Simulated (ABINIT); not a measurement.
**BiTe in ABINIT: the effect of target pressure**

The system is BiTe.

```
Bi Te
1.0
     0.00000    3.23500    3.23500
     3.23500    0.00000    3.23500
     3.23500    3.23500    0.00000
Bi Te
1 1
Direct
  0.00000 0.00000 0.00000
  0.50000 0.50000 0.50000
```

Alike in all runs:

```yaml
Program: ABINIT 10.8.3 (patched build)
Task: relaxation of cell and atoms
Functional: PBE
Potentials_or_basis: JTH PAW PBE v2.0
Cutoff: 599 eV
k_mesh: 7 × 7 × 7
Occupations: fermi-dirac, width 0.05 eV
Spin: no spin polarisation
```

Each run relaxes the cell or the atoms first.

One run gave: relaxed volume 25.15 Å³/atom. Which target pressure did it use?
A. 20 GPa
B. 30 GPa
C. 10 GPa
D. 0 GPa
E. 5 GPa

B.

```tsv
target pressure	relaxed volume (Å³/atom)
0 GPa	34.45
5 GPa	31.55
10 GPa	29.59
20 GPa	26.93
30 GPa	25.15
```

Caveats: the volume moved by over 15 % (some runs).

Run times: 5 timed runs behind this (PBE cell relaxation; inputs of 2 atoms) took 1.7 to 2.6 min of wall time each (median 2 min), on one thread of Arm Neoverse V2. Launch command: `abinit run.abi > log 2>&1`. The hosts were shared with other jobs, which can slow a run.
